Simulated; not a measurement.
# F2 with Br2: superposition error and deformation, part 3 of 3

Gaussian basis. Earlier steps stand in the parts before.

### 20 wB97X-V/def2-TZVPPD

The inputs:

free-a/in.yaml

```yaml
crystal:
  periodic: [false, false, false]
  atoms:
    - {symbol: F, position_ang: [0.206005, 0.352299, -1.288136]}
    - {symbol: F, position_ang: [0.030579, 0.036825, -2.615562]}
basis:
  gaussian: {orbitals: "def2-TZVPPD.json"}
hamiltonian: {xc: {name: wB97X-V}}
```

free-b/in.yaml

```yaml
crystal:
  periodic: [false, false, false]
  atoms:
    - {symbol: Br, position_ang: [-0.680289, -1.178078, 2.086577]}
    - {symbol: Br, position_ang: [0.443705, 0.788956, 1.817121]}
basis:
  gaussian: {orbitals: "def2-TZVPPD.json"}
hamiltonian: {xc: {name: wB97X-V}}
```

The same command starts each run, in its folder.

The run is started by

```console
dft run in.yaml --threads 4 --pin off --events-out ev --progress --plain --max-ram 9574MiB
```

Log of free-a, cut to the lines that bear on the results:

```text
Functional definition: wB97X-V
  name "wB97X-V"
  cite "Mardirossian & Head-Gordon, Phys. Chem. Chem. Phys. 16, 9904 (2014) doi:10.1039/C3CP54374A"
  cite "Becke, J. Chem. Phys. 107, 8554 (1997) doi:10.1063/1.475007"
  cite "Vydrov & Van Voorhis, J. Chem. Phys. 133, 244103 (2010) doi:10.1063/1.3521275"
[...]
      + integral(e_c_pw_opposite_spin*poly(b97_u_opposite, cos0, cos1)) + vv10(b, c)
394 factors; their error is unknown
104 factors; integrals over basis functions are off by at most 4.2e-5 eV
[...]
mean field -5429.49153259 eV, -199.5301335813 hartree, gradient 7.7e-6 eV, S^2 0.000000; 0 other end points of the search recorded, 0 dependent functions left out
reference -5429.49153057 eV, -199.5301335068 hartree; 9, 9 occupied and 71, 71 virtual orbitals, 394 factors
Total energy: -5429.49153057 eV, -199.5301335068 hartree
```

free-b printed, cut to the lines that bear on the results:

```text
[... 5 set-up lines as earlier in the session ...]
[...]
      + integral(e_c_pw_opposite_spin*poly(b97_u_opposite, cos0, cos1)) + vv10(b, c)
912 factors; their error is unknown
149 factors; integrals over basis functions are off by at most 1.4e-4 eV
[...]
mean field -140079.55406895 eV, -5147.8286627018 hartree, gradient 8.5e-6 eV, S^2 0.000000; 0 other end points of the search recorded, 0 dependent functions left out
reference -140079.55406694 eV, -5147.8286626281 hartree; 35, 35 occupied and 79, 79 virtual orbitals, 912 factors
Total energy: -140079.55406694 eV, -5147.8286626281 hartree
```

They took 0.6 s (free-a), 2.2 s (free-b) on 4 threads of Arm Neoverse V1, shared host.

### 21 wB97M-V/def2-TZVPPD

The same edit goes into each in.yaml of step 20 (free-a, free-b):

```diff
-hamiltonian: {xc: {name: wB97X-V}}
+hamiltonian: {xc: {name: wB97M-V}}
```

One command serves all of them, each in its own folder.

The run is started by

```console
dft run in.yaml --threads 4 --pin off --events-out ev --progress --plain --max-ram 9574MiB
```

free-a printed, cut to the lines that bear on the results:

```text
[... 5 set-up lines as earlier in the session ...]
  # Of w^i u^j: cxij and so on, Table III.
[...]
  gx(w, u) = 1 - cx + cx01*u + cx10*w
[...]
      + integral(e_c_pw_mod_opposite_spin*gos(b97_w_opposite, b97_u_opposite)) + vv10(b, c)
394 factors; their error is unknown
104 factors; integrals over basis functions are off by at most 4.2e-5 eV
[...]
mean field -5430.09650990 eV, -199.5523660872 hartree, gradient 9.2e-6 eV, S^2 0.000000; 0 other end points of the search recorded, 0 dependent functions left out
reference -5430.09656214 eV, -199.5523680069 hartree; 9, 9 occupied and 71, 71 virtual orbitals, 394 factors
Total energy: -5430.09656214 eV, -199.5523680069 hartree
```

free-b printed, cut to the lines that bear on the results:

```text
[... 5 set-up lines as earlier in the session ...]
  # Of w^i u^j: cxij and so on, Table III.
[...]
  gx(w, u) = 1 - cx + cx01*u + cx10*w
[...]
      + integral(e_c_pw_mod_opposite_spin*gos(b97_w_opposite, b97_u_opposite)) + vv10(b, c)
898 factors; their error is unknown
149 factors; integrals over basis functions are off by at most 1.4e-4 eV
[...]
mean field -140084.63773241 eV, -5148.0154838881 hartree, gradient 7.7e-6 eV, S^2 0.000000; 0 other end points of the search recorded, 0 dependent functions left out
reference -140084.63778858 eV, -5148.0154859526 hartree; 35, 35 occupied and 79, 79 virtual orbitals, 898 factors
Total energy: -140084.63778858 eV, -5148.0154859526 hartree
```

They took 0.6 s (free-a), 2.7 s (free-b) on 4 threads of Arm Neoverse V1, shared host.

### 22 B2PLYP/def2-TZVPPD

The same edit goes into each in.yaml of step 21 (free-a, free-b):

```diff
-hamiltonian: {xc: {name: wB97M-V}}
+hamiltonian: {xc: {name: B2PLYP}}
```

Each run has its own folder and the same command.

The run is started by

```console
dft run in.yaml --threads 4 --pin off --events-out ev --progress --plain --max-ram 9574MiB
```

Output in free-a, cut to the lines that bear on the results:

```text
[... 5 set-up lines as earlier in the session ...]
[...]
523 factors; integrals over basis functions are off by at most 5.8e-4 eV
[...]
mean field -5423.99941569 eV, -199.3283020078 hartree, gradient 1.9e-6 eV, S^2 0.000000; 0 other end points of the search recorded, 0 dependent functions left out
2 core orbitals not correlated: weight in the atoms' cores, before any rotation towards them, 1.000 or more for the frozen orbitals, at most 0.000 for the correlated occupied ones
reference -5423.99951611 eV, -199.3283056981 hartree; 7, 7 occupied and 71, 71 virtual orbitals, 523 factors
second order -16.86707901 eV of doubles, -0.00000000 eV of singles
Total energy: -5428.55362744 eV, -199.4956662027 hartree
```

Log of free-b, cut to the lines that bear on the results:

```text
[... 5 set-up lines as earlier in the session ...]
[...]
725 factors; integrals over basis functions are off by at most 8.7e-4 eV
[...]
mean field -140066.83023104 eV, -5147.3610702834 hartree, gradient 1.5e-6 eV, S^2 0.000000; 0 other end points of the search recorded, 0 dependent functions left out
18 core orbitals not correlated: weight in the atoms' cores, before any rotation towards them, 1.000 or more for the frozen orbitals, at most 0.000 for the correlated occupied ones
reference -140066.83036256 eV, -5147.3610751165 hartree; 17, 17 occupied and 79, 79 virtual orbitals, 725 factors
second order -17.75934673 eV of doubles, -0.00000000 eV of singles
Total energy: -140071.62538618 eV, -5147.5372889843 hartree
```

Times: 0.4 s (free-a), 1.4 s (free-b) on 4 threads of Arm Neoverse V1, shared host.

### 23 BLYP-D4/def2-TZVPPD

Each input of step 22 (free-a, free-b) changes in the same lines:

```diff
-hamiltonian: {xc: {name: B2PLYP}}
+hamiltonian: {xc: {name: BLYP}, dispersion: d4}
```

Each run has its own folder and the same command.

The run is started by

```console
dft run in.yaml --threads 4 --pin off --events-out ev --progress --plain --max-ram 9574MiB
```

Output in free-a, cut to the lines that bear on the results:

```text
[... 4 set-up lines as earlier in the session ...]
[...]
394 factors; their error is unknown
[...]
mean field -5431.39558553 eV, -199.6001062360 hartree, gradient 6.1e-5 eV, S^2 0.000000; 0 other end points of the search recorded, 0 dependent functions left out
reference -5431.39584507 eV, -199.6001157739 hartree; 9, 9 occupied and 71, 71 virtual orbitals, 394 factors
Total energy: -5431.40833110 eV, -199.6005746271 hartree
```

Log of free-b, cut to the lines that bear on the results:

```text
[... 4 set-up lines as earlier in the session ...]
[...]
840 factors; their error is unknown
[...]
mean field -140094.01432362 eV, -5148.3600672594 hartree, gradient 3.7e-6 eV, S^2 0.000000; 0 other end points of the search recorded, 0 dependent functions left out
reference -140094.01461232 eV, -5148.3600778690 hartree; 35, 35 occupied and 79, 79 virtual orbitals, 840 factors
Total energy: -140094.10134698 eV, -5148.3632653090 hartree
```

They took 0.25 s (free-a), 0.75 s (free-b) on 4 threads of Arm Neoverse V1, shared host.

### 24 revPBE-D4/def2-TZVPPD

The same edit goes into each in.yaml of step 23 (free-a, free-b):

```diff
-hamiltonian: {xc: {name: BLYP}, dispersion: d4}
+hamiltonian: {xc: {name: revPBE}, dispersion: d4}
```

The same command starts each run, in its folder.

The run is started by

```console
dft run in.yaml --threads 4 --pin off --events-out ev --progress --plain --max-ram 9574MiB
```

Log of free-a, cut to the lines that bear on the results:

```text
[... 4 set-up lines as earlier in the session ...]
[...]
394 factors; their error is unknown
[...]
mean field -5429.87905260 eV, -199.5443746790 hartree, gradient 1.3e-6 eV, S^2 0.000000; 0 other end points of the search recorded, 0 dependent functions left out
reference -5429.87910961 eV, -199.5443767739 hartree; 9, 9 occupied and 71, 71 virtual orbitals, 394 factors
Total energy: -5429.90301908 eV, -199.5452554306 hartree
```

Log of free-b, cut to the lines that bear on the results:

```text
[... 4 set-up lines as earlier in the session ...]
[...]
840 factors; their error is unknown
[...]
mean field -140080.54037668 eV, -5147.8649088425 hartree, gradient 9.8e-7 eV, S^2 0.000000; 0 other end points of the search recorded, 0 dependent functions left out
reference -140080.54043949 eV, -5147.8649111508 hartree; 35, 35 occupied and 79, 79 virtual orbitals, 840 factors
Total energy: -140080.63440262 eV, -5147.8683642318 hartree
```

Wall times: 0.25 s (free-a), 0.65 s (free-b) on 4 threads of Arm Neoverse V1, shared host.

### 25 B97M-V/def2-TZVPPD

The same edit goes into each in.yaml of step 24 (free-a, free-b):

```diff
-hamiltonian: {xc: {name: revPBE}, dispersion: d4}
+hamiltonian: {xc: {name: B97M-V}}
```

One command serves all of them, each in its own folder.

The run is started by

```console
dft run in.yaml --threads 4 --pin off --events-out ev --progress --plain --max-ram 9574MiB
```

Log of free-a, cut to the lines that bear on the results:

```text
[... 5 set-up lines as earlier in the session ...]
  # Of w^i u^j: cxij and so on, Table III.
[...]
  gx(w, u) = cx00 + cx01*u + cx02*u^2 + (cx10 + cx11*u)*w
[...]
  gos(w, u) = cos00 + cos01*u + cos03*u^3 + cos10*w + cos32*w^3*u^2
[...]
      + integral(e_c_pw_mod_opposite_spin*gos(b97_w_opposite, b97_u_opposite)) + vv10(b, c)
394 factors; their error is unknown
[...]
mean field -5429.40506957 eV, -199.5269561236 hartree, gradient 5.3e-6 eV, S^2 0.000000; 0 other end points of the search recorded, 0 dependent functions left out
reference -5429.40513069 eV, -199.5269583698 hartree; 9, 9 occupied and 71, 71 virtual orbitals, 394 factors
Total energy: -5429.40513069 eV, -199.5269583698 hartree
```

free-b printed, cut to the lines that bear on the results:

```text
[... 5 set-up lines as earlier in the session ...]
  # Of w^i u^j: cxij and so on, Table III.
[...]
  gx(w, u) = cx00 + cx01*u + cx02*u^2 + (cx10 + cx11*u)*w
[...]
  gos(w, u) = cos00 + cos01*u + cos03*u^3 + cos10*w + cos32*w^3*u^2
[...]
      + integral(e_c_pw_mod_opposite_spin*gos(b97_w_opposite, b97_u_opposite)) + vv10(b, c)
840 factors; their error is unknown
[...]
mean field -140067.22679996 eV, -5147.3756439222 hartree, gradient 3.3e-5 eV, S^2 0.000000; 0 other end points of the search recorded, 0 dependent functions left out
reference -140067.22686935 eV, -5147.3756464722 hartree; 35, 35 occupied and 79, 79 virtual orbitals, 840 factors
Total energy: -140067.22686935 eV, -5147.3756464722 hartree
```

They took 0.55 s (free-a), 2.3 s (free-b) on 4 threads of Arm Neoverse V1, shared host.

### 26 HSE06-D4/def2-TZVPPD

The same edit goes into each in.yaml of step 25 (free-a, free-b):

```diff
-hamiltonian: {xc: {name: B97M-V}}
+hamiltonian: {xc: hse06, dispersion: d4}
```

Each run has its own folder and the same command.

The run is started by

```console
dft run in.yaml --threads 4 --pin off --events-out ev --progress --plain --max-ram 9574MiB
```

Log of free-a, cut to the lines that bear on the results:

```text
[... 6 set-up lines as earlier in the session ...]
[...]
394 factors; their error is unknown
24 factors; integrals over basis functions are off by at most 1.0e-4 eV
[...]
mean field -5426.00583374 eV, -199.4020365109 hartree, gradient 5.3e-6 eV, S^2 0.000000; 0 other end points of the search recorded, 0 dependent functions left out
reference -5426.00587261 eV, -199.4020379395 hartree; 9, 9 occupied and 71, 71 virtual orbitals, 394 factors
Total energy: -5426.00963183 eV, -199.4021760884 hartree
```

free-b printed, cut to the lines that bear on the results:

```text
[... 6 set-up lines as earlier in the session ...]
[...]
944 factors; their error is unknown
42 factors; integrals over basis functions are off by at most 2.6e-4 eV
[...]
mean field -140076.52058252 eV, -5147.7171841319 hartree, gradient 7.3e-6 eV, S^2 0.000000; 0 other end points of the search recorded, 0 dependent functions left out
reference -140076.52062479 eV, -5147.7171856850 hartree; 35, 35 occupied and 79, 79 virtual orbitals, 944 factors
Total energy: -140076.55269006 eV, -5147.7183640621 hartree
```

They took 0.3 s (free-a), 1.1 s (free-b) on 4 threads of Arm Neoverse V1, shared host.

### 27 CCSD(T)/def2-TZVPPD

Each input of step 26 (free-a, free-b) changes in the same lines:

```diff
-hamiltonian: {xc: hse06, dispersion: d4}
+correlation: {method: ccsd_t}
```

One command serves all of them, each in its own folder.

The run is started by

```console
dft run in.yaml --threads 4 --pin off --events-out ev --progress --plain --max-ram 9574MiB
```

Log of free-a, cut to the lines that bear on the results:

```text
[... 4 set-up lines as earlier in the session ...]
[...]
523 factors; integrals over basis functions are off by at most 5.8e-4 eV
[...]
mean field -5408.77633579 eV, -198.7688641399 hartree, gradient 7.3e-7 eV, S^2 0.000000; 0 other end points of the search recorded, 0 dependent functions left out; unrestricted orbitals would lower it
[...]
reference -5408.77633579 eV, -198.7688641399 hartree; 7, 7 occupied and 71, 71 virtual orbitals, 523 factors
second order -14.08936410 eV of doubles, -0.00000000 eV of singles
cycle   1  -13.78853106 eV  change    3.0e-1 eV  update   7.3e-2
[...]
cycle  10  -14.22586043 eV  change    5.4e-6 eV  update   5.0e-6
perturbative correction -0.47491068 eV, -0.0174526457 hartree
Total energy: -5423.47710690 eV, -199.3091075138 hartree
```

Output in free-b, cut to the lines that bear on the results:

```text
[... 4 set-up lines as earlier in the session ...]
[...]
725 factors; integrals over basis functions are off by at most 8.7e-4 eV
[...]
mean field -139997.74475494 eV, -5144.8222258643 hartree, gradient 4.4e-6 eV, S^2 0.000000; 0 other end points of the search recorded, 0 dependent functions left out
18 core orbitals not correlated: weight in the atoms' cores, before any rotation towards them, 1.000 or more for the frozen orbitals, at most 0.000 for the correlated occupied ones
reference -139997.74475494 eV, -5144.8222258643 hartree; 17, 17 occupied and 79, 79 virtual orbitals, 725 factors
second order -14.96849176 eV of doubles, -0.00000000 eV of singles
cycle   1  -14.90259665 eV  change    6.6e-2 eV  update   6.8e-2
[...]
cycle   8  -15.27335970 eV  change   -3.5e-5 eV  update   1.9e-5
perturbative correction -0.53330306 eV, -0.0195985258 hartree
Total energy: -140013.55141770 eV, -5145.4031100065 hartree
```

They took 0.6 s (free-a), 2.2 s (free-b) on 4 threads of Arm Neoverse V1, shared host.

### 28 The split

```tsv
method	interaction with counterpoise (kJ/mol)	without	superposition error	deformation	binding energy
PBE-D4	-6.80	-7.20	0.40	-0.59	-7.39
revPBE-D4	-5.00	-5.38	0.38	-0.70	-5.70
BLYP-D4	-6.04	-6.45	0.41	-0.87	-6.91
r2SCAN-D4	-5.47	-5.89	0.42	-0.37	-5.83
B97M-V	-4.73	-5.10	0.37	-0.28	-5.01
PBE0-D4	-3.51	-3.89	0.38	0.05	-3.46
B3LYP-D4	-3.89	-4.28	0.40	-0.30	-4.18
HSE06-D4	-3.62	-4.00	0.38	0.05	-3.57
wB97X-V	-2.75	-3.12	0.37	-0.03	-2.78
wB97M-V	-2.71	-3.07	0.36	-0.07	-2.78
B2PLYP	-1.28	-2.43	1.15	-0.39	-1.67
Hartree-Fock	4.00	3.64	0.36	1.12	5.11
MP2	-2.72	-5.67	2.95	-0.40	-3.13
CCSD	-0.81	-3.58	2.77	-0.30	-1.10
CCSD(T)	-1.71	-4.72	3.01	-0.60	-2.31
```

### 29 Results

What follows sums up all 3 parts.

```
            quantity         value
interaction, CCSD(T)  -1.71 kJ/mol
 superposition error   3.01 kJ/mol
         deformation  -0.60 kJ/mol
      binding energy  -2.31 kJ/mol
```

**Reading.** In this basis the superposition error is 3.01 kJ/mol for CCSD(T) and 0.39 kJ/mol on average for the plain functionals: correlated methods borrow far more, since they need many more functions to converge. The free shapes are PBE0-D4 minima, so other methods can show a small negative deformation energy. The restricted Hartree–Fock reference is unstable towards an unrestricted one at one or more of these structures.
